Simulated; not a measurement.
# GdNbO4: further runs on a relaxed guess, part 2 of 4

This session takes a relaxed cell of GdNbO4 and sets out to compute bands, density of states and charges, tighten the relaxation and compute its phonons.

DFT PBE, scalar-relativistic, plane waves, PAW. The steps go on from the part before.

### Step 3. Changing settings: mp_grid.grid [2, 2, 2]

input.yaml

```yaml
crystal:
  lattice:
    - [3.6163971794, -5.6204275643, -0.0114153779]
    - [3.6163971794, 5.6204275643, -0.0114153779]
    - [-3.4548597956, 0.0, 3.8523973629]
  atoms:
    - { symbol: Gd, position: [0.1278349281, 0.8721650719, 0.75], spin: 7.51 }
    - { symbol: Gd, position: [0.8721650719, 0.1278349281, 0.25], spin: 7.51 }
    - { symbol: Nb, position: [0.6093977294, 0.3906022706, 0.75] }
    - { symbol: Nb, position: [0.3906022706, 0.6093977294, 0.25] }
    - { symbol: O, position: [0.2865270199, 0.2190742928, 0.3077681643] }
    - { symbol: O, position: [0.7809257072, 0.7134729801, 0.1922318357] }
    - { symbol: O, position: [0.7134729801, 0.7809257072, 0.6922318357] }
    - { symbol: O, position: [0.2190742928, 0.2865270199, 0.8077681643] }
    - { symbol: O, position: [0.8658328883, 0.448830954, 0.659846734] }
    - { symbol: O, position: [0.551169046, 0.1341671117, 0.840153266] }
    - { symbol: O, position: [0.1341671117, 0.551169046, 0.340153266] }
    - { symbol: O, position: [0.448830954, 0.8658328883, 0.159846734] }
basis:
  ecutwfc: 420
kpoints:
  mp_grid: { grid: [2, 2, 2] }
hamiltonian:
  xc: pbe
scf:
  occupations: { method: gaussian, width: 0.02 }
output:
  forces: true
  eigenvalues: true
  stress: true
magnetization:
  spin_polarized: true
```

Run with:

```
$ dft run input.yaml --threads 4 --pin off --max-ram 8192MiB --backend cpu --events-out ev --progress --plain --runs-dir out
```

What it wrote:

```text
Warning: RAYON_NUM_THREADS=4 ignored (pool sized by the plan → 4); use --threads N
Engine: dft, aarch64-unknown-linux-gnu
Pseudopotentials: kind: paw
Pseudopotential: Gd, paw, valence charge 18, recommended cutoff 420 eV (normal), Gd.paw
Pseudopotential: Nb, paw, valence charge 13, recommended cutoff 420 eV (normal), Nb.paw
Pseudopotential: O, paw, valence charge 6, recommended cutoff 420 eV (normal), O.paw
Functional definition: PBE
  parameter kappa = 0.804
  parameter beta = 0.06672455060314922
  exchange = pbe_x(kappa = kappa, mu = beta*pi^2/3)
  correlation = pbe_c(beta = beta)
Crystal: 12 atoms, lattice volume = 156.162 Å³
Basis set: ecut = 420 eV, 3043 PW (Γ), exchange–correlation on 90×90×72 points (8 copies of the dense FFT grid, shifted against one another)
Bands: 76, of which v1, the nominal top of the filled ones, is band 55 counted from 1 (54 counted from 0)
Symmetry: 4 space group operations
Space group: C2/c (ITA 15), of the structure as read, at distance tolerance 5.4e-5 Å
Magnetic group: BNS 15.85 (UNI 92), of the structure as read, at distance tolerance 5.4e-5 Å
k-points: 6 of 8
Non-local potential: Gd, projectors of the file, l = 0: 3, l = 1: 2, l = 2: 2, l = 3: 3
Non-local potential: Nb, projectors of the file, l = 0: 3, l = 1: 2, l = 2: 2, l = 3: 1
Non-local potential: O, projectors of the file, l = 0: 2, l = 1: 2, l = 2: 1
PAW form: soft (Blöchl's): semilocal exchange-correlation on the pseudo side does not see the compensation charge
PAW one-centre angular grid: Gd, 590 points (default); XC on 64 Gauss nodes
PAW one-centre angular grid: Nb, 590 points (default); XC on 64 Gauss nodes
PAW one-centre angular grid: O, 110 points (default); XC on 64 Gauss nodes
Initial density: superposition of atomic densities (chi_scale 0.1, normalization cell, long waves kept (reshape's long-wave potential 0.01 eV rms))
Starting moments: Σ|m| = 15.02 μB on 2 of 12 sites
Initial wavefunctions: pseudopotential atomic-orbital guess
Functional: x = pbe(κ = 0.804, μ = 0.2195149727645171), c = pbe(β = 0.06672455060314922)
SCF iter   1: F=—  HF=-32331.530159 eV  |F-HF|=—  |Δ(HF+E_count)|=         —  Δρ=5.13e-2 (↑5.13e-2 ↓4.03e-2)  dr2=2.45e1  dr2_m=3.74e-1  M=14.000 μB ∫|m|=14.000 μB  β_m=0.30  ethr=3.10e-3  ⟨swp⟩=5.9  Hψ=3357  notcnv=0  defer=10
Mixer restart at iter 1: flushing history
preconditioner: auto → Resta (q_TF=auto, 2.574 Å⁻¹)  ε∞=5.3  [insulator: Δε(μ)=0.748 eV  Ē_g=14.393 eV  σ=0.020 eV  W_gap=1.00  n_scr=36 (ndim 8)  ℏωp=30.0 eV  f_vac=0.000  D(μ)=0.00/eV (n_scr^D=0)  ε∞_Penn≈5.3]
spin=Collinear: Resta preconditioning applied to the charge; magnetization (m = ρ↑ − ρ↓) channel mixes plain (no charge-response kernel on spin).
SCF iter   2: F=—  HF=-32327.444195 eV  |F-HF|=—  |Δ(HF+E_count)|=    4.09e0  Δρ=3.07e-2 (↑3.07e-2 ↓2.73e-2)  dr2=7.94e0  dr2_m=2.32e-1  M=14.000 μB ∫|m|=14.000 μB  β_m=0.46  ethr=3.10e-3  ⟨swp⟩=3.0  Hψ=1907  notcnv=0  defer=101
SCF iter   3: F=—  HF=-32325.872561 eV  |F-HF|=—  |Δ(HF+E_count)|=    1.57e0  Δρ=1.33e-2 (↑1.20e-2 ↓1.33e-2)  dr2=5.38e-1  dr2_m=7.64e-2  M=14.000 μB ∫|m|=14.000 μB  β_m=0.56  ethr=3.10e-3  ⟨swp⟩=3.2  Hψ=1692  notcnv=0  defer=109
SCF iter   4: F=—  HF=-32326.111835 eV  |F-HF|=—  |Δ(HF+E_count)|=   2.39e-1  Δρ=9.12e-3 (↑4.35e-3 ↓9.12e-3)  dr2=1.89e-1  dr2_m=2.55e-2  M=14.000 μB ∫|m|=14.001 μB  β_m=0.74  ethr=4.89e-4  ⟨swp⟩=3.0  Hψ=1928  notcnv=0  defer=108
SCF iter   5: F=—  HF=-32326.329157 eV  |F-HF|=—  |Δ(HF+E_count)|=   2.17e-1  Δρ=4.44e-3 (↑3.69e-3 ↓4.44e-3)  dr2=5.51e-2  dr2_m=7.33e-3  M=14.000 μB ∫|m|=14.003 μB  β_m=0.87  ethr=1.72e-4  ⟨swp⟩=2.5  Hψ=1617  notcnv=0  defer=108
SCF iter   6: F=—  HF=-32326.361187 eV  |F-HF|=—  |Δ(HF+E_count)|=   3.20e-2  Δρ=1.17e-3 (↑1.04e-3 ↓1.17e-3)  dr2=7.55e-3  dr2_m=1.38e-4  M=14.000 μB ∫|m|=14.014 μB  β_m=0.81  ethr=5.01e-5  ⟨swp⟩=2.7  Hψ=1813  notcnv=0  defer=107
SCF iter   7: F=—  HF=-32326.360906 eV  |F-HF|=—  |Δ(HF+E_count)|=   2.81e-4  Δρ=5.43e-4 (↑5.31e-4 ↓5.43e-4)  dr2=1.81e-3  dr2_m=1.53e-5  M=14.000 μB ∫|m|=14.017 μB  β_m=0.76  ethr=6.86e-6  ⟨swp⟩=2.0  Hψ=1510  notcnv=0  defer=107
SCF iter   8: F=—  HF=-32326.360911 eV  |F-HF|=—  |Δ(HF+E_count)|=   5.27e-6  Δρ=2.07e-4 (↑1.89e-4 ↓2.07e-4)  dr2=2.28e-4  dr2_m=9.01e-6  M=14.000 μB ∫|m|=14.018 μB  β_m=0.88  ethr=1.64e-6  ⟨swp⟩=2.0  Hψ=1321  notcnv=0  defer=107
SCF iter   9: F=—  HF=-32326.361166 eV  |F-HF|=—  |Δ(HF+E_count)|=   2.55e-4  Δρ=8.52e-5 (↑6.43e-5 ↓8.52e-5)  dr2=5.19e-5  dr2_m=8.28e-7  M=14.000 μB ∫|m|=14.018 μB  β_m=0.94  ethr=2.08e-7  ⟨swp⟩=2.0  Hψ=1548  notcnv=0  defer=107
SCF iter  10: F=—  HF=-32326.361217 eV  |F-HF|=—  |Δ(HF+E_count)|=   5.07e-5  Δρ=1.50e-5 (↑1.50e-5 ↓1.48e-5)  dr2=2.45e-6  dr2_m=5.13e-9  M=14.000 μB ∫|m|=14.018 μB  β_m=0.97  ethr=4.72e-8  ⟨swp⟩=2.0  Hψ=1323  notcnv=0  defer=107
SCF iter  11: F=—  HF=-32326.361221 eV  |F-HF|=—  |Δ(HF+E_count)|=   3.96e-6  Δρ=4.11e-6 (↑3.60e-6 ↓4.11e-6)  dr2=1.27e-7  dr2_m=1.59e-9  M=14.000 μB ∫|m|=14.018 μB  β_m=0.98  ethr=2.23e-9  ⟨swp⟩=2.0  Hψ=1402  notcnv=0  defer=107
SCF iter  12: F=-32326.361221 eV  HF=-32326.361221 eV  |F-HF|=9.66e-9  |Δ(HF+E_count)|=   2.36e-7  Δρ=1.56e-6 (↑1.56e-6 ↓9.33e-7)  dr2=9.55e-9  dr2_m=3.02e-10  M=14.000 μB ∫|m|=14.018 μB  ethr=9.09e-11  ⟨swp⟩=11.4  Hψ=4510  notcnv=0
SCF 1 converged in 12 iterations: F = -32326.361221 eV  dr2 = 9.55e-9
SCF converged after 12 iterations
Magnetization: 14.0000 μB (62.0000 up, 48.0000 down)
Absolute magnetization: 14.0191 μB (∫|ρ↑−ρ↓|, with the PAW one-centre terms)
Spin contamination: 0.0131 ħ² per cell (⟨S²⟩ above its minimum at these occupations)
Per-site moments (μB) at R_I (Å): [(6.831092961709033, 0.9790476740045051), (6.831092961709032, 0.979047674004505), (0.0038487507744104916, 0.7678424282573452), (0.003848750774410411, 0.7678424282573449), (0.002949368338827958, 0.7907122342585186), (0.0029493683388277275, 0.7907122342585187), (0.0029493683388274084, 0.7907122342585187), (0.00294936833882821, 0.7907122342585187), (0.00141865178019744, 0.7678424282573453), (0.0014186517801974378, 0.7678424282573452), (0.0014186517801973693, 0.7678424282573449), (0.0014186517801977074, 0.7678424282573454)]
Free energy (F): -32326.361221 eV
Harris-Foulkes:  -32326.361221 eV  (|F-HF|=9.66e-9)
Internal energy: -32326.361221 eV  (E = F + TS)
E sigma→0 (E₀):  -32326.361221 eV
Fermi energy:    11.516538 eV
--- Per-component energies (eV) ---
  E_band       = -274.299423
  E_kinetic    = 2996.545518
  E_local      = -8257.332320  (includes V_loc(G=0)·N_el)
  E_nonlocal   = 1191.784293
  E_hartree    = 3094.218697
  E_xc         = -1411.952750
  E_vxc        = -1689.734159  (∫ρ·V_xc dr)
  E_paw        = -20306.675637  (= ΣΔE_a)
  E_vpaw       = -704.016098  (= ΣTr[D̂ρ^β])
  E_aug_tail   = 0.019687  (compensation charges beyond the density's cutoff)
  E_ewald      = -9632.968709
  E_smearing   = -0.000000  (= −TS)
  E_closure    = 0.000000  (closes the sum)
  Σ components = -32326.361221   (vs F -32326.361221, Δ=0.00e0)
--- Forces (eV/Å), atoms counted from 1 ---
  atom   1  Gd     0.00000000    -0.00381025     0.00000000
  atom   2  Gd     0.00000000     0.00381025    -0.00000000
  atom   3  Nb     0.00000000    -0.01170888    -0.00000000
  atom   4  Nb    -0.00000000     0.01170888     0.00000000
  atom   5  O     -0.00559655    -0.00066636     0.01165344
  atom   6  O      0.00559655    -0.00066636    -0.01165344
  atom   7  O      0.00559655     0.00066636    -0.01165344
  atom   8  O     -0.00559655     0.00066636     0.01165344
  atom   9  O     -0.00384347    -0.00128793     0.00072383
  atom  10  O      0.00384347    -0.00128793    -0.00072383
  atom  11  O      0.00384347     0.00128793    -0.00072383
  atom  12  O     -0.00384347     0.00128793     0.00072383
  max |Σ_I F_I| component: 1.73e-18 eV/Å
--- Stress (GPa, compression-positive) ---
        0.036056       0.000000       0.034496
        0.000000       0.057095       0.000000
        0.034496       0.000000      -0.065154
  P = ⅓ Tr σ = 0.0093 GPa (0.093 kbar)
--- Band table (eV; the first three rows and the last of 12) ---
  k-point 0 ↑: bands = ["-44.3914", "-44.3829", "-32.5159", "-32.4928", "-20.7228", "-20.6880", "-20.6864", "-20.6208", "-20.6089", "-20.6004", "-10.4294", "-10.2281", "-10.1967", "-10.1871", "-10.1164", "-9.8601", "-7.1881", "-6.2547", "-5.9604", "-5.8497", "-5.7933", "-5.7322", "-5.6681", "-5.6171", "5.5757", "5.6548", "5.7470", "5.8352", "5.8984", "6.0581", "6.6289", "6.7478", "7.1196", "7.3492", "7.4475", "7.4830", "7.5453", "7.5492", "7.6667", "7.7739", "7.8149", "7.8821", "7.9168", "7.9368", "7.9985", "8.0430", "8.0538", "8.2033", "8.2565", "8.2573", "8.3075", "8.4489", "8.5274", "8.5847", "8.6034", "8.8058", "8.9347", "8.9730", "9.4505", "9.4983", "9.6497", "9.8966", "13.7998", "14.1456", "14.1805", "14.3715", "14.9598", "15.4312", "15.5204", "16.0433", "16.0574", "16.3274", "16.4728", "16.7204", "16.7409", "17.1853"]
  k-point 1 ↑: bands = ["-44.3871", "-44.3871", "-32.5042", "-32.5042", "-20.7196", "-20.7196", "-20.6414", "-20.6414", "-20.6045", "-20.6045", "-10.3933", "-10.3933", "-10.1860", "-10.1860", "-9.9514", "-9.9514", "-6.5598", "-6.5598", "-6.1550", "-6.1550", "-5.7742", "-5.7742", "-5.5523", "-5.5523", "5.8602", "5.8602", "6.1722", "6.1722", "6.3883", "6.3883", "6.5825", "6.5825", "7.0220", "7.0220", "7.2856", "7.2856", "7.5371", "7.5371", "7.7154", "7.7154", "7.7751", "7.7751", "7.9482", "7.9482", "8.0147", "8.0147", "8.0434", "8.0434", "8.1840", "8.1840", "8.4738", "8.4738", "8.6171", "8.6171", "8.8077", "8.8077", "8.9233", "8.9233", "9.1764", "9.1764", "9.4405", "9.4405", "13.6527", "13.6527", "14.4544", "14.4544", "15.0801", "15.0801", "15.5988", "15.5988", "16.3684", "16.3684", "16.6358", "16.6358", "17.5355", "17.5355"]
  k-point 2 ↑: bands = ["-44.3910", "-44.3833", "-32.5099", "-32.4988", "-20.7243", "-20.6889", "-20.6794", "-20.6160", "-20.6124", "-20.6047", "-10.4320", "-10.4139", "-10.2890", "-10.0658", "-10.0177", "-9.9263", "-6.3660", "-6.2947", "-6.0607", "-6.0132", "-5.8993", "-5.8458", "-5.8140", "-5.6745", "5.5773", "5.9323", "6.0165", "6.0450", "6.2182", "6.2681", "6.5421", "6.6304", "6.9509", "6.9780", "7.3607", "7.3797", "7.4887", "7.5211", "7.6077", "7.6973", "7.8399", "7.8565", "7.9526", "7.9848", "8.0096", "8.0107", "8.0524", "8.0979", "8.1712", "8.2624", "8.3821", "8.3994", "8.4243", "8.4280", "8.6852", "8.8043", "9.0196", "9.1386", "9.3660", "9.3992", "9.5075", "9.6201", "14.0171", "14.1387", "14.1863", "14.3191", "14.9890", "15.5937", "15.7276", "15.9895", "16.3809", "16.4366", "16.6790", "17.0924", "17.2186", "17.3671"]
  k-point 5 ↓: bands = ["-44.3817", "-44.3817", "-29.4574", "-29.4574", "-20.7074", "-20.7074", "-20.6509", "-20.6509", "-20.5885", "-20.5885", "-8.6436", "-8.6436", "-8.3885", "-8.3885", "-7.8705", "-7.8705", "-6.4382", "-6.4382", "-6.0931", "-6.0931", "-5.5494", "-5.5494", "-4.9691", "-4.9691", "5.8468", "5.8468", "6.2423", "6.2423", "6.5930", "6.5930", "6.8540", "6.8540", "7.2785", "7.2785", "7.5314", "7.5314", "7.6791", "7.6791", "8.0616", "8.0616", "8.4883", "8.4883", "8.7996", "8.7996", "9.2610", "9.2610", "9.4077", "9.4077", "13.1995", "13.1995", "13.2440", "13.2440", "13.2699", "13.2699", "13.2828", "13.2828", "13.3331", "13.3331", "13.3561", "13.3561", "13.4774", "13.4774", "13.8765", "13.8765", "14.5914", "14.5914", "15.3936", "15.3936", "16.0321", "16.0321", "16.4494", "16.4494", "17.1930", "17.1930", "18.1441", "18.1441"]
```

It took 3.6 s on 4 threads of Arm Neoverse V2, shared host; peak memory 0.65 GiB.

| run | ending | energy change | pressure (GPa) | gap (eV) | abs. moment (μB) | force (eV/Å) | cycles | time |
| --- | --- | --- | --- | --- | --- | --- | --- | --- |
| step 2 | converged | 0 | 0.0 | 3.23 | 14.02 | 0.00 | - | 1.9 min |
| variant | converged | +0.6 meV/atom | 0.0 | 3.24 | 14.02 | 0.01 | 12 | 3.6 s |

Changing the k-point mesh moves the energy by +0.6 meV/atom. Sampling errors of the energy have no fixed sign.

[end of part 2 of 4]
